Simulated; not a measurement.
# La2MgVO6 (R-3): melt, quench and glass, part 3 of 4

What does a liquid and a glass of the formula of La2MgVO6 (R-3) look like? Random packing, a short run at 3300 K, a quench and a relaxation.

DFT PBEsol, scalar-relativistic, plane waves, PAW. Earlier steps stand in the parts before.

## 14. Relaxing the quenched cell, volume free

File input.yaml:

```yaml
crystal:
  lattice:
    - [5.1211782482, 0.0, 0.0]
    - [0.0, 5.1211782482, 0.0]
    - [0.0, 0.0, 5.1211782482]
  atoms:
    - { symbol: La, position: [0.6495635979, 0.2488889283, 0.9068508061] }
    - { symbol: La, position: [0.1408760853, 0.1248359104, 0.3638413295] }
    - { symbol: Mg, position: [0.0659108131, 0.6900404614, 0.8432328645] }
    - { symbol: O, position: [0.7390176047, 0.8437630445, 0.1661293406] }
    - { symbol: O, position: [0.4315725135, 0.4249898739, 0.4531284029] }
    - { symbol: O, position: [0.8821019861, 0.9611910544, 0.6736635113] }
    - { symbol: O, position: [0.0699058199, 0.3897949489, 0.051700982] }
    - { symbol: O, position: [0.8709736975, 0.497594985, 0.5781522454] }
    - { symbol: O, position: [0.3789797722, 0.8583514157, 0.6984357349] }
    - { symbol: V, position: [0.6468841563, 0.7265826204, 0.477322625], spin: 0.8 }
basis:
  ecutwfc: 420
kpoints:
  mp_grid: { grid: [1, 1, 1] }
hamiltonian:
  xc: pbesol
scf:
  occupations: { method: gaussian, width: 0.05 }
  lower_state_search: "off"
output:
  forces: true
  stress: true
  eigenvalues: true
  populations: true
magnetization:
  spin_polarized: true
relax:
  adjacent_minimum: "off"
  f_tol: 0.05
  max_steps: 45
  cell: { stress_tol: 0.3, fix: [shape] }
```

Run with:

```
dft run input.yaml --threads 8 --pin off --max-ram 14336MiB --backend cpu --events-out ev --progress --plain --runs-dir out
```

The log of the run, shortened:

```text
Warning: RAYON_NUM_THREADS=8 ignored (pool sized by the plan → 8); use --threads N
La: projections on atomic orbitals take those of the free atom [Kr 4d10] 4f0 5s2 5p6 5d1 6s2, of charge +0.00 (hamiltonian.pseudopotentials.projection_atoms); the dataset's partial waves leave at most 1.9e-5 of an orbital's norm unspanned inside its sphere
[...]
Pseudopotentials: kind: paw
Pseudopotential: La, paw, valence charge 11, recommended cutoff 420 eV (normal), La.paw
[...]
spin=Collinear: Resta preconditioning applied to the charge; magnetization (m = ρ↑ − ρ↓) channel mixes plain (no charge-response kernel on spin).
[...]
SCF iter   7: F=—  HF=-20497.305259 eV  |F-HF|=—  |Δ(HF+E_count)|=   2.81e-6  Δρ=3.00e-5 (↑2.91e-5 ↓3.00e-5)  dr2=3.63e-6  dr2_m=1.18e-7  M=1.000 μB ∫|m|=1.215 μB  β_m=0.79  ethr=4.49e-8  ⟨swp⟩=2.0  Hψ=157  notcnv=0
```

## 15. More of the same log: the quenched cell relaxed, volume free

Output, continued:

```text
SCF iter   8: F=-20497.305261 eV  HF=-20497.305262 eV  |F-HF|=3.43e-7  |Δ(HF+E_count)|=   2.73e-6  Δρ=1.28e-5 (↑1.28e-5 ↓1.28e-5)  dr2=9.13e-7  dr2_m=9.47e-9  M=1.000 μB ∫|m|=1.215 μB  ethr=1.23e-9  ⟨swp⟩=9.0  Hψ=479  notcnv=0
SCF 3 converged in 8 iterations: F = -20497.305261 eV  dr2 = 9.13e-7
relax step   3: F+E_penalty+E_count = -20497.30526148 eV  Δ(F+E_penalty+E_count) = -1.533e-1 eV  max|allowed force component| = 8.609e-1 eV/Å  Δτ_max = 0.0994 Å  P = +0.130 GPa  Ω = 143.908 Å³  energy of the carried Pulay correction = -3.486e-2 eV  fix = [alpha, beta, gamma, b/a, c/a]  reactions: b/a +0.959, c/a -1.407 GPa; alpha +0.652, beta -5.220, gamma +1.288 GPa/rad  (8 SCF iters, dr2 threshold 1.00e-6 eV, accepted)
[... from here on, the SCF cycles and remarks between the steps are left out ...]
relax step   4: F+E_penalty+E_count = -20497.46375182 eV  Δ(F+E_penalty+E_count) = -1.585e-1 eV  max|allowed force component| = 4.639e-1 eV/Å  Δτ_max = 0.1912 Å  P = -0.934 GPa  Ω = 147.831 Å³  energy of the carried Pulay correction = -4.842e-2 eV  fix = [alpha, beta, gamma, b/a, c/a]  reactions: b/a -0.149, c/a -0.303 GPa; alpha -0.715, beta -3.727, gamma +1.184 GPa/rad  (9 SCF iters, dr2 threshold 1.00e-6 eV, accepted)
relax step   5: F+E_penalty+E_count = -20497.61732171 eV  Δ(F+E_penalty+E_count) = -1.536e-1 eV  max|allowed force component| = 3.604e-1 eV/Å  Δτ_max = 0.2000 Å  P = +0.534 GPa  Ω = 147.285 Å³  energy of the carried Pulay correction = -4.656e-2 eV  fix = [alpha, beta, gamma, b/a, c/a]  reactions: b/a -0.850, c/a -0.487 GPa; alpha -0.768, beta -2.949, gamma +0.503 GPa/rad  (9 SCF iters, dr2 threshold 1.00e-6 eV, accepted)
relax step   6: F+E_penalty+E_count = -20497.72440785 eV  Δ(F+E_penalty+E_count) = -1.071e-1 eV  max|allowed force component| = 4.064e-1 eV/Å  Δτ_max = 0.1943 Å  P = -0.686 GPa  Ω = 149.263 Å³  energy of the carried Pulay correction = -5.328e-2 eV  fix = [alpha, beta, gamma, b/a, c/a]  reactions: b/a -1.568, c/a -0.690 GPa; alpha -1.117, beta -2.590, gamma +0.141 GPa/rad  (9 SCF iters, dr2 threshold 1.00e-6 eV, accepted)
relax step   7: F+E_penalty+E_count = -20497.81756148 eV  Δ(F+E_penalty+E_count) = -9.315e-2 eV  max|allowed force component| = 4.485e-1 eV/Å  Δτ_max = 0.1953 Å  P = -0.369 GPa  Ω = 148.422 Å³  energy of the carried Pulay correction = -5.043e-2 eV  fix = [alpha, beta, gamma, b/a, c/a]  reactions: b/a -1.967, c/a -1.009 GPa; alpha -1.589, beta -2.260, gamma -0.359 GPa/rad  (9 SCF iters, dr2 threshold 1.00e-6 eV, accepted)
relax step   8: F+E_penalty+E_count = -20497.84695239 eV  Δ(F+E_penalty+E_count) = -2.939e-2 eV  max|allowed force component| = 2.132e-1 eV/Å  Δτ_max = 0.0938 Å  P = +0.678 GPa  Ω = 146.982 Å³  energy of the carried Pulay correction = -4.552e-2 eV  fix = [alpha, beta, gamma, b/a, c/a]  reactions: b/a -1.672, c/a -1.448 GPa; alpha -0.441, beta -2.756, gamma -0.457 GPa/rad  (8 SCF iters, dr2 threshold 1.00e-6 eV, accepted)
relax step   9: F+E_penalty+E_count = -20497.85287165 eV  Δ(F+E_penalty+E_count) = -5.919e-3 eV  max|allowed force component| = 5.630e-1 eV/Å  Δτ_max = 0.1517 Å  P = +0.188 GPa  Ω = 147.938 Å³  energy of the carried Pulay correction = -4.879e-2 eV  fix = [alpha, beta, gamma, b/a, c/a]  reactions: b/a -2.090, c/a -1.790 GPa; alpha -0.868, beta -1.527, gamma -0.764 GPa/rad  (9 SCF iters, dr2 threshold 1.00e-6 eV, accepted)
relax step  10: F+E_penalty+E_count = -20497.86919981 eV  Δ(F+E_penalty+E_count) = -1.633e-2 eV  max|allowed force component| = 7.331e-2 eV/Å  Δτ_max = 0.0683 Å  P = -0.003 GPa  Ω = 148.270 Å³  energy of the carried Pulay correction = -4.992e-2 eV  fix = [alpha, beta, gamma, b/a, c/a]  reactions: b/a -1.898, c/a -1.586 GPa; alpha -1.144, beta -1.806, gamma -0.532 GPa/rad  (8 SCF iters, dr2 threshold 1.00e-6 eV, accepted)
relax step  11: F+E_penalty+E_count = -20497.86964985 eV  Δ(F+E_penalty+E_count) = -4.500e-4 eV  max|allowed force component| = 8.398e-2 eV/Å  Δτ_max = 0.0078 Å  P = +0.001 GPa  Ω = 148.282 Å³  energy of the carried Pulay correction = -4.996e-2 eV  fix = [alpha, beta, gamma, b/a, c/a]  reactions: b/a -1.861, c/a -1.547 GPa; alpha -1.134, beta -1.874, gamma -0.542 GPa/rad  (7 SCF iters, dr2 threshold 3.36e-7 eV, accepted)
relax step  12: F+E_penalty+E_count = -20497.86971682 eV  Δ(F+E_penalty+E_count) = -6.698e-5 eV  max|allowed force component| = 9.012e-2 eV/Å  Δτ_max = 0.0253 Å  P = -0.100 GPa  Ω = 148.148 Å³  energy of the carried Pulay correction = -4.950e-2 eV  fix = [alpha, beta, gamma, b/a, c/a]  (8 SCF iters, dr2 threshold 4.41e-7 eV, rejected (line search))
relax step  13: F+E_penalty+E_count = -20497.87076822 eV  Δ(F+E_penalty+E_count) = -1.118e-3 eV  max|allowed force component| = 1.229e-2 eV/Å  Δτ_max = 0.0122 Å  P = +0.011 GPa  Ω = 148.190 Å³  energy of the carried Pulay correction = -4.964e-2 eV  fix = [alpha, beta, gamma, b/a, c/a]  reactions: b/a -1.912, c/a -1.645 GPa; alpha -1.144, beta -1.647, gamma -0.451 GPa/rad  (10 SCF iters, accepted)
relax step  14: F+E_penalty+E_count = -20497.97339189 eV  Δ(F+E_penalty+E_count) = -1.026e-1 eV  max|allowed force component| = 1.450e-2 eV/Å  Δτ_max = 0.0000 Å  P = +0.977 GPa  Ω = 148.190 Å³  fix = [alpha, beta, gamma, b/a, c/a]  reactions: b/a -1.914, c/a -1.659 GPa; alpha -1.164, beta -1.651, gamma -0.454 GPa/rad  stress off target by 9.77e-1 GPa on what of the cell is left free  SCF on the basis re-selected at this cell (its energy is not comparable with the rows above)  (8 SCF iters)
relax step  15: F+E_penalty+E_count = -20497.97093364 eV  Δ(F+E_penalty+E_count) = +2.458e-3 eV  max|allowed force component| = 7.488e-2 eV/Å  Δτ_max = 0.0172 Å  P = -0.384 GPa  Ω = 150.481 Å³  energy of the carried Pulay correction = -6.292e-3 eV  fix = [alpha, beta, gamma, b/a, c/a]  reactions: b/a -2.007, c/a -1.372 GPa; alpha -1.718, beta -1.530, gamma -0.259 GPa/rad  (7 SCF iters, dr2 threshold 1.00e-6 eV, accepted)
relax step  16: F+E_penalty+E_count = -20497.97382695 eV  Δ(F+E_penalty+E_count) = -2.893e-3 eV  max|allowed force component| = 3.091e-2 eV/Å  Δτ_max = 0.0142 Å  P = -0.074 GPa  Ω = 150.009 Å³  energy of the carried Pulay correction = -4.940e-3 eV  fix = [alpha, beta, gamma, b/a, c/a]  reactions: b/a -1.951, c/a -1.409 GPa; alpha -1.704, beta -1.594, gamma -0.343 GPa/rad  (7 SCF iters, dr2 threshold 3.68e-7 eV, accepted)
iter 1 solved again at ethr=2.10e-7 eV; its pass at ethr=3.10e-3 eV (dr2=1.70e-4 eV) is discarded
SCF iter   1: F=—  HF=-20497.973512 eV  |F-HF|=—  |Δ(HF+E_count)|=         —  Δρ=6.48e-5 (↑6.48e-5 ↓6.41e-5)  dr2=7.20e-7  dr2_m=6.11e-8  M=1.000 μB ∫|m|=1.216 μB  β_m=0.30  ethr=2.10e-7  ⟨swp⟩=4.0  Hψ=784  notcnv=0
preconditioner: auto → Resta (q_TF=auto, 2.462 Å⁻¹)  ε∞=5.3  [insulator: Δε(μ)=0.815 eV  Ē_g=11.433 eV  σ=0.050 eV  W_gap=1.00  n_scr=32 (ndim 8)  ℏωp=23.7 eV  f_vac=0.095  D(μ)=0.00/eV (n_scr^D=0)  ε∞_Penn≈5.3]
spin=Collinear: Resta preconditioning applied to the charge; magnetization (m = ρ↑ − ρ↓) channel mixes plain (no charge-response kernel on spin).
SCF iter   2: F=—  HF=-20497.973667 eV  |F-HF|=—  |Δ(HF+E_count)|=   1.55e-4  Δρ=4.55e-5 (↑4.55e-5 ↓4.51e-5)  dr2=3.58e-7  dr2_m=2.99e-8  M=1.000 μB ∫|m|=1.216 μB  β_m=0.64  ethr=8.89e-10  ⟨swp⟩=2.0  Hψ=168  notcnv=0
SCF iter   3: F=—  HF=-20497.973826 eV  |F-HF|=—  |Δ(HF+E_count)|=   1.59e-4  Δρ=4.01e-6 (↑4.01e-6 ↓3.69e-6)  dr2=7.21e-8  dr2_m=2.30e-10  M=1.000 μB ∫|m|=1.216 μB  β_m=0.53  ethr=4.42e-10  ⟨swp⟩=2.0  Hψ=150  notcnv=0
SCF iter   4: F=—  HF=-20497.973826 eV  |F-HF|=—  |Δ(HF+E_count)|=   2.98e-7  Δρ=1.38e-6 (↑1.38e-6 ↓1.34e-6)  dr2=1.24e-8  dr2_m=3.80e-11  M=1.000 μB ∫|m|=1.216 μB  β_m=0.76  ethr=8.90e-11  ⟨swp⟩=2.0  Hψ=138  notcnv=0
SCF iter   5: F=—  HF=-20497.973826 eV  |F-HF|=—  |Δ(HF+E_count)|=   4.91e-8  Δρ=1.14e-6 (↑1.14e-6 ↓1.02e-6)  dr2=7.70e-9  dr2_m=2.28e-11  M=1.000 μB ∫|m|=1.216 μB  β_m=0.88  ethr=4.44e-12  ⟨swp⟩=10.0  Hψ=427  notcnv=0
SCF iter   6: F=—  HF=-20497.973826 eV  |F-HF|=—  |Δ(HF+E_count)|=   3.49e-8  Δρ=1.05e-6 (↑1.05e-6 ↓8.88e-7)  dr2=4.84e-9  dr2_m=3.23e-11  M=1.000 μB ∫|m|=1.216 μB  β_m=0.71  ethr=9.51e-12  ⟨swp⟩=2.0  Hψ=173  notcnv=0
SCF iter   7: F=-20497.973826 eV  HF=-20497.973826 eV  |F-HF|=1.38e-10  |Δ(HF+E_count)|=   1.39e-9  Δρ=1.83e-7 (↑1.83e-7 ↓1.55e-7)  dr2=9.83e-11  dr2_m=3.16e-12  M=1.000 μB ∫|m|=1.216 μB  ethr=4.44e-12  ⟨swp⟩=4.0  Hψ=276  notcnv=0
SCF 17 converged in 7 iterations: F = -20497.973826 eV  dr2 = 9.83e-11
relax step  17: F+E_penalty+E_count = -20497.97382650 eV  Δ(F+E_penalty+E_count) = +4.569e-7 eV  max|allowed force component| = 3.089e-2 eV/Å  Δτ_max = 0.0000 Å  P = -0.061 GPa  Ω = 150.009 Å³  fix = [alpha, beta, gamma, b/a, c/a]  reactions: b/a -1.951, c/a -1.409 GPa; alpha -1.705, beta -1.595, gamma -0.343 GPa/rad  stress off target by 6.10e-2 GPa on what of the cell is left free  SCF on the basis re-selected at this cell (its energy is not comparable with the rows above)  (7 SCF iters)
basis re-selected at this cell: Δ(F+E_penalty+E_count) = +4.569e-7 eV, ΔP = +0.013 GPa vs the last step (what re-selecting the basis moved, of the pressure what is left beyond the Pulay correction that the steps carried, after the strain that the cell walked since its last selection, with what the two solves' SCF thresholds leave and, on support functions, any second-order correction that the steps lacked; it is no measure of the basis error at this ecutwfc). This SCF's stress stands 6.10e-2 GPa from its target on what of the cell is left free (relax.cell.stress_tol is 3.00e-1 GPa) and its largest allowed force component is 3.09e-2 eV/Å (relax.f_tol is 5.00e-2 eV/Å): within both
SCF converged after 7 iterations
Magnetization: 1.0000 μB (41.0000 up, 40.0000 down)
Absolute magnetization: 1.2194 μB (∫|ρ↑−ρ↓|, with the PAW one-centre terms)
Spin contamination: 0.0063 ħ² per cell (⟨S²⟩ above its minimum at these occupations)
Per-site moments (μB) at R_I (Å): [(0.012194896916279232, 0.9438964591695709), (0.00698523001644695, 0.9210872654499547), (0.005432055772318651, 0.8160699502370762), (-0.04173843574708683, 0.705144350270821), (-0.00729325677407959, 0.8094228863540819), (0.005531095292198232, 0.7922724551359379), (-0.002504688110401827, 0.8160699502370762), (-0.008044210362148663, 0.7732763768818794), (0.00906605139033603, 0.7794934108579163), (0.6633288544113911, 0.705144350270821)]
Free energy (F): -20497.973826 eV
Harris-Foulkes:  -20497.973826 eV  (|F-HF|=1.38e-10)
Internal energy: -20497.973826 eV  (E = F + TS)
E sigma→0 (E₀):  -20497.973826 eV
Fermi energy:    10.330282 eV
--- Per-component energies (eV) ---
  E_band       = -660.780890
  E_kinetic    = 1852.922410
  E_local      = -6709.478746  (includes V_loc(G=0)·N_el)
  E_nonlocal   = 536.544119
  E_hartree    = 2644.024775
  E_xc         = -875.220737
  E_vxc        = -1061.689412  (∫ρ·V_xc dr)
  E_paw        = -12939.477002  (= ΣΔE_a)
  E_vpaw       = -567.143704  (= ΣTr[D̂ρ^β])
  E_aug_tail   = 0.014928  (compensation charges beyond the density's cutoff)
  E_ewald      = -5008.062861
  E_core_change = 0.759288  (= ΣΔE_core)
  E_smearing   = -0.000000  (= −TS)
  E_closure    = -0.000000  (closes the sum)
  Σ components = -20497.973826   (vs F -20497.973826, Δ=0.00e0)
--- Forces (eV/Å), atoms counted from 1 ---
  atom   1  La     0.00921758    -0.00826856     0.00457280
  atom   2  La     0.00824979     0.01708496    -0.00637661
  atom   3  Mg     0.00795754     0.00149622     0.00188515
  atom   4  O      0.00021325    -0.01650584     0.03088548
  atom   5  O     -0.00480769    -0.00619589     0.00904475
  atom   6  O     -0.00808843    -0.00471128    -0.00334749
  atom   7  O     -0.01101593     0.00463011    -0.00709483
  atom   8  O      0.00476514     0.00266227    -0.00332237
  atom   9  O      0.00762734    -0.01060701    -0.01694951
  atom  10  V     -0.01411957     0.02041673    -0.00929461
  max |Σ_I F_I| component: 2.75e-6 eV/Å
--- Stress (GPa, compression-positive) ---
        3.299389       0.343336       1.594832
        0.343336      -2.012391       1.704546
        1.594832       1.704546      -1.469997
  P = ⅓ Tr σ = -0.0610 GPa (-0.610 kbar)
--- Band table (eV) ---
  k-point 0 ↑: bands = ["-64.4653", "-55.5323", "-31.4654", "-31.4311", "-31.3798", "-29.8949", "-29.4291", "-29.3945", "-22.5315", "-22.3195", "-10.0112", "-9.6434", "-9.4196", "-8.9728", "-8.4667", "-8.3041", "-6.2362", "-6.0825", "-5.8965", "-5.5358", "-5.3101", "-4.5721", "3.2071", "3.7630", "4.0566", "4.2070", "4.4030", "4.6189", "4.8013", "4.9321", "5.0719", "5.7982", "6.0658", "6.1825", "6.4210", "6.6193", "6.9392", "7.0454", "7.0674", "7.4948", "9.9227", "10.7379", "11.2343", "11.3148", "11.6427", "12.1828", "12.2853", "12.3285", "12.3983", "12.4299", "12.4942"]
  k-point 0 ↓: bands = ["-64.4599", "-54.6057", "-31.4591", "-31.4255", "-31.3727", "-29.4885", "-28.2572", "-28.2431", "-22.5229", "-22.3119", "-9.9871", "-9.6400", "-9.4064", "-9.0161", "-8.4586", "-8.3040", "-6.2283", "-6.0674", "-5.8874", "-5.5259", "-5.3053", "-4.5640", "3.3198", "3.8186", "4.1486", "4.2953", "4.4649", "4.6590", "4.8332", "5.0117", "5.1084", "5.8140", "6.0709", "6.1835", "6.4572", "6.6509", "6.9554", "7.0421", "7.0880", "7.5117", "11.0740", "11.3875", "11.4852", "11.6448", "11.8555", "12.2335", "12.3213", "12.3653", "12.4259", "12.4504", "12.5346"]
--- Relaxed structure (15 steps of the walk, 14 accepted, 2 SCFs on fresh bases) ---
  F+E_penalty+E_count = -20497.97382650 eV   max|allowed force component| = 3.089e-2 eV/Å   (the final SCF, on the basis selected at the relaxed cell)
  cell:  # Å, volume = 150.0090 Å³
    - [5.313399432233385, 1.477927833405075e-112, -2.654675352414948e-111]
    - [1.477927833405075e-112, 5.313399432233385, 1.1727932761303022e-112]
    - [-2.654675352414948e-111, 1.1727932761303022e-112, 5.313399432233385]
  atoms:
    - { symbol: La, position: [0.6629965263732123, 0.21838775357990012, 0.8607384829698108] }
    - { symbol: La, position: [0.14814275896261347, 0.1547320859222468, 0.3698848832219402] }
    - { symbol: Mg, position: [0.13795928419186165, 0.631317914884289, 0.7520925176826961] }
    - { symbol: O, position: [0.6311259497035727, 0.9092247774206283, 0.23375754203998717] }
    - { symbol: O, position: [0.40322714931551135, 0.45319271442024217, 0.5255815923669218] }
    - { symbol: O, position: [0.9056944675553308, 0.9219638199048881, 0.6640332162127529] }
    - { symbol: O, position: [0.07964056719476784, 0.38471584050369173, 0.02488886807590388] }
    - { symbol: O, position: [0.8618864297164432, 0.4663998567336949, 0.5525626641623538] }
    - { symbol: O, position: [0.40551914003165307, 0.8899158677045197, 0.7240698535816702] }
    - { symbol: V, position: [0.6395937734550335, 0.7361826118258995, 0.5048482218859633] }
--- Löwdin populations: 10 sites ---
  site symbol       q [e]    m [muB]
     0     La     10.1783     0.0213
     1     La     10.2333     0.0271
     2     Mg      8.3396     0.0157
     3      O      6.5833    -0.0545
     4      O      6.7161    -0.0068
     5      O      6.6816     0.0074
     6      O      6.7581    -0.0026
     7      O      6.7066    -0.0081
     8      O      6.7566     0.0125
     9      V     11.7219     0.9778
  spilling = 0.004007 (of n_electrons = 81.000000)
```

Wall time 14 s (8 threads of Arm Neoverse V1, shared host); peak memory 0.43 GiB.

Step by step:

```tsv
step	energy from step 1 (eV/cell)	largest force component (eV/Å)	pressure (GPa)	volume (Å³)
1	0.0000	1.5623	7.54	134.31
2	-0.5449	1.0230	1.64	140.67
3	-0.6982	0.8609	0.13	143.91
4	-0.8567	0.4639	-0.93	147.83
5	-1.0102	0.3604	0.53	147.29
6	-1.1173	0.4064	-0.69	149.26
7	-1.2105	0.4485	-0.37	148.42
8	-1.2399	0.2132	0.68	146.98
9	-1.2458	0.5630	0.19	147.94
10	-1.2621	0.0733	0.00	148.27
11	-1.2626	0.0840	0.00	148.28
12x	-1.2626	0.0901	-0.10	148.15
13	-1.2637	0.0123	0.01	148.19
14	-1.3663	0.0145	0.98	148.19
15	-1.3639	0.0749	-0.38	150.48
16	-1.3668	0.0309	-0.07	150.01
17	-1.3668	0.0309	-0.06	150.01
```

Step 1 is the start. Steps 14, 17 repeat the geometry before on a plane-wave basis chosen anew for that cell, so the energy can jump there without any move; the table keeps such jumps. 1 step was tried and not accepted (marked x).

| input's cell | before | after | change |
| --- | --- | --- | --- |
| a (Å) | 5.121 | 5.313 | +3.8 % |
| b (Å) | 5.121 | 5.313 | +3.8 % |
| c (Å) | 5.121 | 5.313 | +3.8 % |
| volume (Å³/atom) | 13.43 | 15.00 | +11.7 % |

The atom that moved most is O4, by 0.76 Å, apart from the change of the cell.

[end of part 3 of 4]
